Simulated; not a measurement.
# NaNiO2: the cost of one run

Computed with an electronic-structure code (DFT PBEsol, scalar-relativistic, plane waves, PAW, unless a step's input says otherwise).

## (1) The starting structure

It takes space group C2/m (No. 12, monoclinic). Conventional cell: a = 5.330 Å, b = 2.860 Å, c = 5.590 Å, α = 90.00°, β = 110.50°, γ = 90.00°. Around Na (site symmetry 2/m) lie 6 O at 2.29 to 2.34 Å. Around Ni (site symmetry 2/m) lie 6 O at 1.95 to 2.17 Å. O (site symmetry m) is surrounded by 3 Ni at 1.95 to 2.17 Å and 3 Na at 2.29 to 2.34 Å.

Cell or atoms stand a little off a more symmetric structure (R-3m at a tolerance of 0.3 Å), so results at this geometry aren't those of that ideal crystal.

Structure file:

```
CELL_PARAMETERS angstrom
2.66500 -1.43000 0.00000
2.66500 1.43000 0.00000
-1.95766 0.00000 5.23600
ATOMIC_POSITIONS crystal
Na 0.50000 0.50000 0.50000
Ni 0.00000 0.00000 0.00000
O 0.27800 0.27800 0.79500
O 0.72200 0.72200 0.20500
```

Source of the structure: the Crystallography Open Database.

(A quick probe on a coarse mesh, which set the mesh and smearing, is not shown.)

## (3) Rough relaxation on the coarse mesh

File input.yaml:

```yaml
crystal:
  lattice:
    - [2.665, -1.43, 0.0]
    - [2.665, 1.43, 0.0]
    - [-1.9576592612, 0.0, 5.2359975379]
  atoms:
    - { symbol: Na, position: [0.5, 0.5, 0.5] }
    - { symbol: Ni, position: [0.0, 0.0, 0.0], spin: 0.79 }
    - { symbol: O, position: [0.278, 0.278, 0.795], spin: 0.13 }
    - { symbol: O, position: [0.722, 0.722, 0.205], spin: 0.13 }
basis:
  ecutwfc: 420
kpoints:
  mp_grid: { grid: [8, 8, 4] }
hamiltonian:
  xc: pbesol
scf:
  occupations: { method: gaussian, width: 0.1 }
output:
  forces: true
  stress: true
  eigenvalues: true
  populations: true
magnetization:
  spin_polarized: true
relax:
  adjacent_minimum: "off"
  f_tol: 0.05
  max_steps: 80
  cell: { stress_tol: 0.5 }
```

Launch:

```bash
dft run input.yaml --threads 1 --pin off --max-ram 2560MiB --backend cpu --events-out ev --progress --plain --runs-dir out
```


About 2 min, with a peak of 0.46 GiB.

Hardware: one thread of AMD EPYC (Zen 3). The host was shared, and the program was a development build.
